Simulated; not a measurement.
# CH5ClMoN2O: single points with varied inputs

Aim: run CH5ClMoN2O under a spread of inputs, and see what each costs and gives.

Program: an electronic-structure code, Gaussian basis. Level of theory: the settings change from run to run. These are calculated values, not measurements.

### Step 1. The relaxed structure

The geometry comes from an earlier relaxation with PBE0-D4 in a triple-zeta def2 set; it is a stationary point, not always the lowest conformer. Mo takes a core potential in def2 sets; no spin-orbit term is included.

11 atoms, charge 0, spin multiplicity 1.

Atoms are counted from 1 here; the program's logs count them from 0.

Bond lengths: C1–N2 1.418 Å, C1–H7 1.096 Å, C1–H8 1.095 Å, C1–H9 1.095 Å, N2–Mo3 1.722 Å, Mo3–N4 1.927 Å, Mo3–O5 1.680 Å, Mo3–Cl6 2.287 Å, N4–H10 1.010 Å, N4–H11 1.008 Å. Angles: N2–C1–H7 111.8°, N2–C1–H8 109.8°, N2–C1–H9 109.7°, H7–C1–H8 109.0°, H7–C1–H9 108.9°, H8–C1–H9 107.7°, C1–N2–Mo3 151.6°, N2–Mo3–N4 105.3°, N2–Mo3–O5 109.6°, N2–Mo3–Cl6 108.3°, N4–Mo3–O5 110.8°, N4–Mo3–Cl6 112.2°, O5–Mo3–Cl6 110.4°, Mo3–N4–H10 121.8°, Mo3–N4–H11 125.2°, H10–N4–H11 111.5°.

### Step 2. CAM-B3LYP/def2-mTZVP

This run has charge -1, multiplicity 2, atoms shaken by 0.08 Å, high accuracy.

in.yaml reads:

```yaml
crystal:
  periodic: [false, false, false]
  atoms:
    - {symbol: C, position_ang: [-0.815403, -1.268722, -1.298375]}
    - {symbol: N, position_ang: [-0.662801, -0.321807, -0.421118]}
    - {symbol: Mo, position_ang: [0.232801, 1.012391, 0.305254]}
    - {symbol: N, position_ang: [0.962416, 0.311682, 2.202026]}
    - {symbol: O, position_ang: [1.342828, 1.627378, -0.722579]}
    - {symbol: Cl, position_ang: [-1.407133, 2.477064, 0.644990]}
    - {symbol: H, position_ang: [0.153566, -1.183902, -2.233920]}
    - {symbol: H, position_ang: [-1.733253, -1.220093, -1.707054]}
    - {symbol: H, position_ang: [-0.400093, -2.375031, -1.108833]}
    - {symbol: H, position_ang: [1.793655, 1.060596, 2.386846]}
    - {symbol: H, position_ang: [0.850966, -0.357026, 2.498801]}
basis:
  gaussian: {orbitals: def2-mTZVP}
total_charge: -1
magnetization: {spin_polarized: true, initial_magnetization: 1}
hamiltonian: {xc: {name: CAM-B3LYP}}
accuracy: high
output: {forces: true}
```

The run is started by

```console
> dft run in.yaml --threads 4 --pin off --events-out ev --progress --plain --max-ram 11315MiB
```

Output, cut to the lines that bear on the results:

```text
Functional definition: CAM-B3LYP
  name "CAM-B3LYP"
  cite "Yanai, Tew & Handy, Chem. Phys. Lett. 393, 51 (2004) doi:10.1016/j.cplett.2004.06.011"
  cite "Iikura, Tsuneda, Yanai & Hirao, J. Chem. Phys. 115, 3540 (2001) doi:10.1063/1.1383587"
  cite "Becke, Phys. Rev. A 38, 3098 (1988) doi:10.1103/PhysRevA.38.3098"
  cite "Lee, Yang & Parr, Phys. Rev. B 37, 785 (1988) doi:10.1103/PhysRevB.37.785"
  cite "Vosko, Wilk & Nusair, Can. J. Phys. 58, 1200 (1980) doi:10.1139/p80-159"
[...]
  # Exact exchange under (alpha + beta erf(omega r))/r, Becke's under what is left of 1/r.
[...]
3042 factors; integrals over basis functions are off by at most 1.8e-8 eV
636 factors; integrals over basis functions are off by at most 1.9e-9 eV
[...]
mean field -20521.51336281 eV, -754.1517061018 hartree, gradient 1.0e-7 eV, S^2 0.756286; 4 other end points of the search recorded, 0 dependent functions left out
[...]
reference -20521.51338781 eV, -754.1517070208 hartree; 33, 32 occupied and 118, 119 virtual orbitals, 3042 factors
Total energy: -20521.51338781 eV, -754.1517070208 hartree
Atom 0 at    -0.815403    -1.268722    -1.298375 Å, force     6.588582    -3.850858    -3.591053 eV/Å
Atom 1 at    -0.662801    -0.321807    -0.421118 Å, force     0.172764     0.732691     3.633509 eV/Å
Atom 2 at     0.232801     1.012391     0.305254 Å, force    -1.602850    -3.758545     2.847921 eV/Å
Atom 3 at     0.962416     0.311682     2.202026 Å, force     6.124079    32.513290   -14.203026 eV/Å
Atom 4 at     1.342828     1.627378    -0.722579 Å, force     4.180234     2.311619    -2.752463 eV/Å
Atom 5 at    -1.407133     2.477064     0.644990 Å, force    -2.058160     2.369084     0.820345 eV/Å
Atom 6 at     0.153566    -1.183902    -2.233920 Å, force    -2.502886     0.187833     1.033432 eV/Å
Atom 7 at    -1.733253    -1.220093    -1.707054 Å, force    -3.166482    -0.622074    -2.054666 eV/Å
Atom 8 at    -0.400093    -2.375031    -1.108833 Å, force    -1.666088     1.852292     0.736284 eV/Å
Atom 9 at     1.793655     1.060596     2.386846 Å, force    -2.586311    -3.544561     0.410304 eV/Å
Atom 10 at     0.850966    -0.357026     2.498801 Å, force    -3.482883   -28.190772    13.119414 eV/Å
Dipole moment:     0.084533    -0.223175     0.095841 e Å
```

It took 37 s on 4 threads of Arm Neoverse V1, shared host; peak memory 1.3 GiB.

Largest force 36.005 eV/Å, ⟨S²⟩ 0.756.

### Step 3. B2GP-PLYP/def2-TZVPD

Set apart from the defaults: finite nuclei, high accuracy.

in.yaml reads:

```yaml
crystal:
  periodic: [false, false, false]
  atoms:
    - {symbol: C, position_ang: [-0.688344, -1.309944, -1.426706]}
    - {symbol: N, position_ang: [-0.532582, -0.376439, -0.370181]}
    - {symbol: Mo, position_ang: [0.165588, 1.045963, 0.302838]}
    - {symbol: N, position_ang: [0.955061, 0.485479, 1.968509]}
    - {symbol: O, position_ang: [1.336996, 1.647854, -0.739880]}
    - {symbol: Cl, position_ang: [-1.497806, 2.586014, 0.609070]}
    - {symbol: H, position_ang: [0.008108, -1.113452, -2.249198]}
    - {symbol: H, position_ang: [-1.712973, -1.267154, -1.810306]}
    - {symbol: H, position_ang: [-0.515542, -2.324063, -1.051288]}
    - {symbol: H, position_ang: [1.733739, 0.979653, 2.381098]}
    - {symbol: H, position_ang: [0.813254, -0.410912, 2.406744]}
basis:
  gaussian: {orbitals: def2-TZVPD, nuclear_model: gaussian}
hamiltonian: {xc: {name: B2GP-PLYP}}
accuracy: high
output: {forces: true}
```

Same command.

Output, cut to the lines that bear on the results:

```text
Functional definition: B2GP-PLYP
  name "B2GP-PLYP"
  cite "Karton, Tarnopolsky, Lamère, Schatz & Martin, J. Phys. Chem. A 112, 12868 (2008) doi:10.1021/jp801805p"
  cite "Becke, Phys. Rev. A 38, 3098 (1988) doi:10.1103/PhysRevA.38.3098"
  cite "Lee, Yang & Parr, Phys. Rev. B 37, 785 (1988) doi:10.1103/PhysRevB.37.785"
[...]
4735 factors; integrals over basis functions are off by at most 5.1e-9 eV
[...]
mean field -20499.41271645 eV, -753.3395223284 hartree, gradient 3.9e-8 eV, S^2 0.000000; 0 other end points of the search recorded, 0 dependent functions left out
9 core orbitals not correlated: weight in the atoms' cores, before any rotation towards them, 1.000 or more for the frozen orbitals, at most 0.000 for the correlated occupied ones
reference -20499.41274129 eV, -753.3395232413 hartree; 23, 23 occupied and 250, 250 virtual orbitals, 4735 factors
[...]
Atom 1 at    -0.532582    -0.376439    -0.370181 Å, force    -0.406936    -0.822472    -0.353818 eV/Å
Atom 2 at     0.165588     1.045963     0.302838 Å, force    -0.599606     0.560101     1.197443 eV/Å
Atom 3 at     0.955061     0.485479     1.968509 Å, force     0.204892    -0.158470     0.359854 eV/Å
Atom 4 at     1.336996     1.647854    -0.739880 Å, force     1.088407     0.503376    -1.030182 eV/Å
Atom 5 at    -1.497806     2.586014     0.609070 Å, force    -0.254874     0.240737     0.007085 eV/Å
Atom 6 at     0.008108    -1.113452    -2.249198 Å, force    -0.060318     0.008573     0.105195 eV/Å
Atom 7 at    -1.712973    -1.267154    -1.810306 Å, force     0.120904     0.013469     0.036637 eV/Å
Atom 8 at    -0.515542    -2.324063    -1.051288 Å, force    -0.001356     0.117255    -0.042150 eV/Å
Atom 9 at     1.733739     0.979653     2.381098 Å, force     0.020422    -0.010935     0.040134 eV/Å
Atom 10 at     0.813254    -0.410912     2.406744 Å, force     0.026630    -0.022144     0.031744 eV/Å
Dipole moment:     0.194595    -0.754929     0.153217 e Å
```

It took 2.1 min on 4 threads of Arm Neoverse V1, shared host; peak memory 2.6 GiB.

Largest force 1.581 eV/Å, dipole 3.82 D.

### Step 4. B97M-V/STO-3G

Set apart from the defaults: unrestricted orbitals, the search for lower states set to off.

in.yaml: that of step 3 with these lines changed.

```diff
@@ -15,5 +15,6 @@
 basis:
-  gaussian: {orbitals: def2-TZVPD, nuclear_model: gaussian}
-hamiltonian: {xc: {name: B2GP-PLYP}}
-accuracy: high
+  gaussian: {orbitals: STO-3G}
+magnetization: {spin_polarized: true, initial_magnetization: 0}
+hamiltonian: {xc: {name: B97M-V}}
+scf: {lower_state_search: off}
 output: {forces: true}
```

The command is unchanged.

Output, cut to the lines that bear on the results:

```text
Functional definition: B97M-V
  name "B97M-V"
  cite "Mardirossian & Head-Gordon, J. Chem. Phys. 142, 074111 (2015) doi:10.1063/1.4907719"
  cite "Becke, J. Chem. Phys. 107, 8554 (1997) doi:10.1063/1.475007"
  cite "Vydrov & Van Voorhis, J. Chem. Phys. 133, 244103 (2010) doi:10.1063/1.3521275"
  # Of w^i u^j: cxij and so on, Table III.
[...]
  gx(w, u) = cx00 + cx01*u + cx02*u^2 + (cx10 + cx11*u)*w
  gss(w, u) = css00 + css02*u^2 + css10*w + (css32*w^3 + css42*w^4)*u^2
  gos(w, u) = cos00 + cos01*u + cos03*u^3 + cos10*w + cos32*w^3*u^2
[...]
      + integral(e_c_pw_mod_opposite_spin*gos(b97_w_opposite, b97_u_opposite)) + vv10(b, c)
[...]
786 factors; integrals over basis functions are off by at most 3.1e-4 eV
[...]
mean field -125601.62260908 eV, -4615.7744950462 hartree, gradient 8.5e-7 eV, S^2 0.000000; 0 other end points of the search recorded, 0 dependent functions left out
[...]
Atom 2 at     0.165588     1.045963     0.302838 Å, force     0.632845    -0.564067    -0.271854 eV/Å
Atom 3 at     0.955061     0.485479     1.968509 Å, force    -1.419871     1.255861    -2.367735 eV/Å
Atom 4 at     1.336996     1.647854    -0.739880 Å, force    -1.060164    -0.540181     0.905613 eV/Å
Atom 5 at    -1.497806     2.586014     0.609070 Å, force     0.256382    -0.136903    -0.052809 eV/Å
Atom 6 at     0.008108    -1.113452    -2.249198 Å, force     0.178947    -0.097057    -0.422963 eV/Å
Atom 7 at    -1.712973    -1.267154    -1.810306 Å, force    -0.336179    -0.050344    -0.258260 eV/Å
Atom 8 at    -0.515542    -2.324063    -1.051288 Å, force     0.077750    -0.414059     0.010841 eV/Å
Atom 9 at     1.733739     0.979653     2.381098 Å, force     1.220240     0.483260     0.780071 eV/Å
Atom 10 at     0.813254    -0.410912     2.406744 Å, force    -0.058910    -1.314549     0.823780 eV/Å
Dipole moment:     0.511917    -0.660516     0.097047 e Å
Checks for a lower state left out: stability, starts, cluster_reference, orbital_swaps, neighbouring_geometries, increment
```

Run time: 6.5 s. Hardware: 4 threads of Arm Neoverse V1, shared host.

Largest force 3.234 eV/Å, dipole 4.04 D, ⟨S²⟩ 0.000.

### Step 5. PBE-QIDH/STO-3G

Options: charge -1, multiplicity 2, finite nuclei.

in.yaml: that of step 4 with these lines changed.

```diff
@@ -15,6 +15,6 @@
 basis:
-  gaussian: {orbitals: STO-3G}
-magnetization: {spin_polarized: true, initial_magnetization: 0}
-hamiltonian: {xc: {name: B97M-V}}
-scf: {lower_state_search: off}
+  gaussian: {orbitals: STO-3G, nuclear_model: gaussian}
+total_charge: -1
+magnetization: {spin_polarized: true, initial_magnetization: 1}
+hamiltonian: {xc: {name: PBE-QIDH}}
 output: {forces: true}
```

The command is unchanged.

Output, cut to the lines that bear on the results:

```text
Functional definition: PBE-QIDH
  name "PBE-QIDH"
  cite "Brémond, Sancho-García, Pérez-Jiménez & Adamo, J. Chem. Phys. 141, 031101 (2014) doi:10.1063/1.4890314"
  cite "Perdew, Burke & Ernzerhof, Phys. Rev. Lett. 77, 3865 (1996) doi:10.1103/PhysRevLett.77.3865"
[...]
786 factors; integrals over basis functions are off by at most 3.1e-4 eV
[...]
mean field -125567.34276126 eV, -4614.5147338745 hartree, gradient 9.6e-6 eV, S^2 0.787359; 4 other end points of the search recorded, 0 dependent functions left out
23 core orbitals not correlated: weight in the atoms' cores, before any rotation towards them, 0.999 or more for the frozen orbitals, at most 0.000 for the correlated occupied ones
reference -125567.34276947 eV, -4614.5147341761 hartree; 24, 23 occupied and 14, 15 virtual orbitals, 786 factors
second order -14.54916875 eV of doubles, -0.00000000 eV of singles
[...]
Atom 1 at    -0.532582    -0.376439    -0.370181 Å, force    -0.314400     1.475729     1.936390 eV/Å
Atom 2 at     0.165588     1.045963     0.302838 Å, force     0.598080    -1.252558    -3.889899 eV/Å
Atom 3 at     0.955061     0.485479     1.968509 Å, force    -0.034670     0.751372     0.483863 eV/Å
Atom 4 at     1.336996     1.647854    -0.739880 Å, force    -0.079065     0.227976     1.005774 eV/Å
Atom 5 at    -1.497806     2.586014     0.609070 Å, force    -1.058487     1.207472     0.542503 eV/Å
Atom 6 at     0.008108    -1.113452    -2.249198 Å, force     0.131840    -0.319514    -0.656392 eV/Å
Atom 7 at    -1.712973    -1.267154    -1.810306 Å, force    -0.325232    -0.209520    -0.476436 eV/Å
Atom 8 at    -0.515542    -2.324063    -1.051288 Å, force     0.075315    -0.639310    -0.255523 eV/Å
Atom 9 at     1.733739     0.979653     2.381098 Å, force     0.821088     0.257177     1.001114 eV/Å
Atom 10 at     0.813254    -0.410912     2.406744 Å, force     0.280619    -1.079198     0.557809 eV/Å
Dipole moment:     0.417654    -0.433395    -0.069124 e Å
```

Run time: 11 s. Hardware: 4 threads of Arm Neoverse V1, shared host.

Largest force 4.130 eV/Å, ⟨S²⟩ 0.787.

(Continued in part 2 of 2.)
